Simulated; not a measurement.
# C3H4F4O: a spread of methods and bases

Aim: run C3H4F4O under a spread of inputs, and see what each costs and gives.

Computed with an electronic-structure code, Gaussian basis. Level: the settings change from run to run.

## 1. The molecule

An earlier PBE0-D4 in a triple-zeta def2 set relaxation fixed the geometry.

SMILES `OC(F)(CF)C(F)F`, 12 atoms, charge 0, spin multiplicity 1.

Atoms are counted from 1 here; the program's logs count them from 0.

Bond lengths: O1–C2 1.362 Å, O1–H9 0.965 Å, C2–F3 1.384 Å, C2–C4 1.520 Å, C2–C6 1.528 Å, C4–F5 1.382 Å, C4–H10 1.092 Å, C4–H11 1.090 Å, C6–F7 1.349 Å, C6–F8 1.351 Å, C6–H12 1.094 Å. Angles: C2–O1–H9 108.2°, O1–C2–F3 110.0°, O1–C2–C4 112.6°, O1–C2–C6 107.4°, F3–C2–C4 108.2°, F3–C2–C6 105.7°, C4–C2–C6 112.6°, C2–C4–F5 107.9°, C2–C4–H10 110.1°, C2–C4–H11 110.6°, F5–C4–H10 108.4°, F5–C4–H11 108.9°, H10–C4–H11 110.8°, C2–C6–F7 110.0°, C2–C6–F8 109.3°, C2–C6–H12 110.8°, F7–C6–F8 107.8°, F7–C6–H12 109.4° and more.

## 2. LC-wPBE/def2-SVP

Options: multiplicity 3, restricted open-shell orbitals, atoms shaken by 0.08 Å.

Contents of in.yaml:

```yaml
crystal:
  periodic: [false, false, false]
  atoms:
    - {symbol: O, position_ang: [0.458371, 0.609256, 1.356610]}
    - {symbol: C, position_ang: [-0.247642, 0.000832, 0.333618]}
    - {symbol: F, position_ang: [-1.540357, 0.263120, 0.694911]}
    - {symbol: C, position_ang: [0.063096, 0.717337, -1.085687]}
    - {symbol: F, position_ang: [0.150151, 2.145605, -0.731162]}
    - {symbol: C, position_ang: [0.046241, -1.393820, 0.401074]}
    - {symbol: F, position_ang: [1.352255, -1.602626, 0.160388]}
    - {symbol: F, position_ang: [-0.563115, -1.783228, -0.589295]}
    - {symbol: H, position_ang: [0.499089, 1.605625, 1.231007]}
    - {symbol: H, position_ang: [0.933133, 0.360819, -1.293994]}
    - {symbol: H, position_ang: [-0.748953, 0.656076, -1.663932]}
    - {symbol: H, position_ang: [-0.226181, -1.738933, 1.362484]}
basis:
  gaussian: {orbitals: def2-SVP}
magnetization: {spin_polarized: false, initial_magnetization: 2}
hamiltonian: {xc: {name: LC-wPBE}}
```

Command:

```bash
dft run in.yaml --threads 4 --pin off --events-out ev --progress --plain --max-ram 11315MiB
```

What it wrote:

```text
Functional definition: LC-wPBE
  name "LC-wPBE"
  cite "Vydrov & Scuseria, J. Chem. Phys. 125, 234109 (2006) doi:10.1063/1.2409292"
  cite "Heyd & Scuseria, J. Chem. Phys. 120, 7274 (2004) doi:10.1063/1.1668634"
  cite "Ernzerhof & Perdew, J. Chem. Phys. 109, 3313 (1998) doi:10.1063/1.476928"
  cite "Perdew, Burke & Ernzerhof, Phys. Rev. Lett. 77, 3865 (1996) doi:10.1103/PhysRevLett.77.3865"
  parent pbe
  parameter omega = 0.4/bohr
  exchange = pbe_x_sr(omega) + exact_x_lr(omega)
  correlation = pbe_c
1441 factors; their error is unknown
372 factors; integrals over basis functions are off by at most 1.3e-5 eV
mean field evaluation 1: about -16051.1467 eV, gradient 5.9e1 eV
mean field evaluation 2: about -16026.4990 eV, gradient 1.1e2 eV
mean field evaluation 4: about -16058.0817 eV, gradient 1.1e1 eV
mean field evaluation 8: about -16058.9155 eV, gradient 1.8e0 eV
mean field evaluation 16: about -16058.8586 eV, gradient 2.2e-1 eV
mean field evaluation 32: about -16058.8587 eV, gradient 8.2e-5 eV
mean field -16058.85872404 eV, -590.1521730231 hartree, gradient 4.6e-5 eV, S^2 2.000000; 5 other end points of the search recorded, 0 dependent functions left out
reference -16058.85872405 eV, -590.1521730233 hartree; 34, 32 occupied and 98, 100 virtual orbitals, 1441 factors
Total energy: -16058.85872405 eV, -590.1521730233 hartree
```

It took 5.5 s on 4 threads of Intel Xeon 6975P-C, shared host; peak memory 0.49 GiB.

## 3. CAM-B3LYP/cc-pVDZ

This run has charge -1, multiplicity 2, restricted open-shell orbitals, atoms shaken by 0.03 Å, the search for lower states set to full.

Contents of in.yaml:

```yaml
crystal:
  periodic: [false, false, false]
  atoms:
    - {symbol: O, position_ang: [0.434132, 0.676607, 1.417077]}
    - {symbol: C, position_ang: [-0.230914, 0.191526, 0.362328]}
    - {symbol: F, position_ang: [-1.609656, 0.297989, 0.624689]}
    - {symbol: C, position_ang: [0.115066, 0.745980, -0.951168]}
    - {symbol: F, position_ang: [0.122234, 2.145051, -0.844016]}
    - {symbol: C, position_ang: [0.046730, -1.343433, 0.433708]}
    - {symbol: F, position_ang: [1.373617, -1.602888, 0.149798]}
    - {symbol: F, position_ang: [-0.718687, -1.965354, -0.630872]}
    - {symbol: H, position_ang: [0.599431, 1.651246, 1.195438]}
    - {symbol: H, position_ang: [1.014538, 0.467759, -1.354174]}
    - {symbol: H, position_ang: [-0.722350, 0.537186, -1.677346]}
    - {symbol: H, position_ang: [-0.255490, -1.758753, 1.342824]}
basis:
  gaussian: {orbitals: cc-pVDZ}
total_charge: -1
magnetization: {spin_polarized: false, initial_magnetization: 1}
hamiltonian: {xc: {name: CAM-B3LYP}}
scf: {lower_state_search: full}
```

Launched as before.

What it wrote, shortened:

```text
Functional definition: CAM-B3LYP
  name "CAM-B3LYP"
  cite "Yanai, Tew & Handy, Chem. Phys. Lett. 393, 51 (2004) doi:10.1016/j.cplett.2004.06.011"
  cite "Iikura, Tsuneda, Yanai & Hirao, J. Chem. Phys. 115, 3540 (2001) doi:10.1063/1.1383587"
  cite "Becke, Phys. Rev. A 38, 3098 (1988) doi:10.1103/PhysRevA.38.3098"
  cite "Lee, Yang & Parr, Phys. Rev. B 37, 785 (1988) doi:10.1103/PhysRevB.37.785"
  cite "Vosko, Wilk & Nusair, Can. J. Phys. 58, 1200 (1980) doi:10.1139/p80-159"
[...]
  # Exact exchange under (alpha + beta erf(omega r))/r, Becke's under what is left of 1/r.
[...]
1208 factors; integrals over basis functions are off by at most 1.4e-3 eV
372 factors; integrals over basis functions are off by at most 5.4e-6 eV
[...]
mean field -16082.77484941 eV, -591.0310744194 hartree, gradient 2.1e-5 eV, S^2 0.750000; 10 other end points of the search recorded, 0 dependent functions left out
reference -16082.77495679 eV, -591.0310783657 hartree; 34, 33 occupied and 98, 99 virtual orbitals, 1208 factors
Total energy: -16082.77495679 eV, -591.0310783657 hartree
```

Run time: 11 s. Hardware: 4 threads of Intel Xeon 6975P-C, shared host; peak memory 0.71 GiB.

## 4. B2GP-PLYP/x2c-TZVPPall

Contents of in.yaml:

```yaml
crystal:
  periodic: [false, false, false]
  atoms:
    - {symbol: O, position_ang: [0.492227, 0.707530, 1.369670]}
    - {symbol: C, position_ang: [-0.238311, 0.143182, 0.368182]}
    - {symbol: F, position_ang: [-1.589684, 0.283112, 0.632209]}
    - {symbol: C, position_ang: [0.047608, 0.767119, -0.987991]}
    - {symbol: F, position_ang: [0.096813, 2.138417, -0.823571]}
    - {symbol: C, position_ang: [0.035012, -1.360228, 0.393538]}
    - {symbol: F, position_ang: [1.338167, -1.596599, 0.137468]}
    - {symbol: F, position_ang: [-0.691456, -1.963349, -0.573178]}
    - {symbol: H, position_ang: [0.542433, 1.657915, 1.208191]}
    - {symbol: H, position_ang: [1.016642, 0.429799, -1.360272]}
    - {symbol: H, position_ang: [-0.744517, 0.524691, -1.695921]}
    - {symbol: H, position_ang: [-0.227835, -1.786791, 1.365575]}
basis:
  gaussian: {orbitals: x2c-TZVPPall}
hamiltonian: {xc: {name: B2GP-PLYP}}
```

The command is unchanged.

What it wrote, shortened:

```text
Functional definition: B2GP-PLYP
  name "B2GP-PLYP"
  cite "Karton, Tarnopolsky, Lamère, Schatz & Martin, J. Phys. Chem. A 112, 12868 (2008) doi:10.1021/jp801805p"
  cite "Becke, Phys. Rev. A 38, 3098 (1988) doi:10.1103/PhysRevA.38.3098"
  cite "Lee, Yang & Parr, Phys. Rev. B 37, 785 (1988) doi:10.1103/PhysRevB.37.785"
[...]
1950 factors; integrals over basis functions are off by at most 9.1e-4 eV
[...]
mean field -16078.26724833 eV, -590.8654231350 hartree, gradient 9.0e-6 eV, S^2 0.000000; 0 other end points of the search recorded, 0 dependent functions left out
8 core orbitals not correlated: weight in the atoms' cores, before any rotation towards them, 1.000 or more for the frozen orbitals, at most 0.000 for the correlated occupied ones
reference -16078.26735323 eV, -590.8654269902 hartree; 25, 25 occupied and 271, 271 virtual orbitals, 1950 factors
second order -53.13536098 eV of doubles, -0.00000000 eV of singles
Total energy: -16097.39608318 eV, -591.5683948500 hartree
Relativity: scalar
```

Wall time 5.5 s (4 threads of Intel Xeon 6975P-C, shared host); peak memory 1.1 GiB.

## 5. r2SCAN50/ANO-RCC-VTZP

Set apart from the defaults: D3(BJ) with three-body dispersion.

Edit in.yaml of step 4 so:

```diff
@@ -16,3 +16,4 @@
 basis:
-  gaussian: {orbitals: x2c-TZVPPall}
-hamiltonian: {xc: {name: B2GP-PLYP}}
+  gaussian: {orbitals: ANO-RCC-VTZP}
+hamiltonian: {xc: {name: r2SCAN50}, dispersion: d3bjatm}
+output: {forces: true}
```

Same command.

What it wrote, shortened:

```text
Functional definition: r2SCAN50
  name "r2SCAN50"
  cite "Bursch, Neugebauer, Ehlert & Grimme, J. Chem. Phys. 156, 134105 (2022) doi:10.1063/5.0086040"
  cite "Furness, Kaplan, Ning, Perdew & Sun, J. Phys. Chem. Lett. 11, 8208 (2020) doi:10.1021/acs.jpclett.0c02405"
  cite "Furness, Kaplan, Ning, Perdew & Sun, J. Phys. Chem. Lett. 11, 9248 (2020) doi:10.1021/acs.jpclett.0c03077"
  parent r2scan
[...]
2272 factors; their error is unknown
[...]
mean field -16099.09373952 eV, -591.6307825697 hartree, gradient 1.9e-5 eV, S^2 0.000000; 0 other end points of the search recorded, 0 dependent functions left out
[...]
reference -16099.09375445 eV, -591.6307831184 hartree; 33, 33 occupied and 263, 263 virtual orbitals, 2272 factors
Total energy: -16099.16953148 eV, -591.6335678728 hartree
Relativity: scalar
[...]
Atom 2 at    -1.589684     0.283112     0.632209 Å, force     0.893527    -0.100918    -0.152539 eV/Å
Atom 3 at     0.047608     0.767119    -0.987991 Å, force     0.002530     0.254176     0.014054 eV/Å
Atom 4 at     0.096813     2.138417    -0.823571 Å, force    -0.035093    -0.762342    -0.028607 eV/Å
Atom 5 at     0.035012    -1.360228     0.393538 Å, force     0.098362    -0.230631    -0.237283 eV/Å
Atom 6 at     1.338167    -1.596599     0.137468 Å, force    -0.879662     0.188635     0.104086 eV/Å
Atom 7 at    -0.691456    -1.963349    -0.573178 Å, force     0.517530     0.426505     0.583560 eV/Å
Atom 8 at     0.542433     1.657915     1.208191 Å, force    -0.036884    -0.699936     0.143774 eV/Å
Atom 9 at     1.016642     0.429799    -1.360272 Å, force    -0.325039     0.139548     0.149892 eV/Å
Atom 10 at    -0.744517     0.524691    -1.695921 Å, force     0.264960     0.104631     0.263207 eV/Å
Atom 11 at    -0.227835    -1.786791     1.365575 Å, force     0.108966     0.155109    -0.392025 eV/Å
Dipole moment:     0.120016     0.058720    -0.070738 e Å
```

Wall time 12 s (4 threads of Intel Xeon 6975P-C, shared host); peak memory 1.7 GiB.

Largest force 0.912 eV/Å, dipole 0.73 D.

## 6. PBE0/aug-pcseg-2

Options: density fitting with def2-universal-jkfit.

Edit in.yaml of step 5 so:

```diff
@@ -16,4 +16,4 @@
 basis:
-  gaussian: {orbitals: ANO-RCC-VTZP}
-hamiltonian: {xc: {name: r2SCAN50}, dispersion: d3bjatm}
+  gaussian: {orbitals: aug-pcseg-2, fitting: {mean_field: def2-universal-jkfit}}
+hamiltonian: {xc: {name: PBE0}}
 output: {forces: true}
```

The command is unchanged.

What it wrote, shortened:

```text
Functional definition: PBE0
  name "PBE0"
  cite "Adamo & Barone, J. Chem. Phys. 110, 6158 (1999) doi:10.1063/1.478522"
  cite "Perdew, Burke & Ernzerhof, Phys. Rev. Lett. 77, 3865 (1996) doi:10.1103/PhysRevLett.77.3865"
  parent pbe
[...]
682 factors; integrals over basis functions are off by at most 1.0e0 eV
[...]
mean field -16081.30664875 eV, -590.9771190405 hartree, gradient 6.1e-5 eV, S^2 0.000000; 0 other end points of the search recorded, 0 dependent functions left out
[...]
reference -16081.30669968 eV, -590.9771209120 hartree; 33, 33 occupied and 427, 427 virtual orbitals, 682 factors
Total energy: -16081.30669968 eV, -590.9771209120 hartree
Atom 0 at     0.492227     0.707530     1.369670 Å, force    -0.003559     0.126288    -0.017348 eV/Å
Atom 1 at    -0.238311     0.143182     0.368182 Å, force     0.011259     0.002181     0.003514 eV/Å
Atom 2 at    -1.589684     0.283112     0.632209 Å, force    -0.025986     0.001526     0.011742 eV/Å
Atom 3 at     0.047608     0.767119    -0.987991 Å, force     0.010253    -0.021839    -0.052206 eV/Å
Atom 4 at     0.096813     2.138417    -0.823571 Å, force     0.002825     0.011179    -0.003562 eV/Å
Atom 5 at     0.035012    -1.360228     0.393538 Å, force    -0.014717    -0.030742     0.051248 eV/Å
Atom 6 at     1.338167    -1.596599     0.137468 Å, force     0.014653    -0.011376    -0.000733 eV/Å
Atom 7 at    -0.691456    -1.963349    -0.573178 Å, force    -0.007679    -0.019035    -0.008181 eV/Å
Atom 8 at     0.542433     1.657915     1.208191 Å, force     0.005964    -0.102350     0.033560 eV/Å
Atom 9 at     1.016642     0.429799    -1.360272 Å, force    -0.035658     0.016993     0.004448 eV/Å
Atom 10 at    -0.744517     0.524691    -1.695921 Å, force     0.030043     0.012651     0.020259 eV/Å
Atom 11 at    -0.227835    -1.786791     1.365575 Å, force     0.012602     0.014525    -0.042742 eV/Å
Dipole moment:     0.115771     0.062485    -0.070814 e Å
```

Wall time 5.5 s (4 threads of Intel Xeon 6975P-C, shared host); peak memory 1.3 GiB.

Largest force 0.128 eV/Å, dipole 0.72 D.

(Continued in part 2 of 2.)
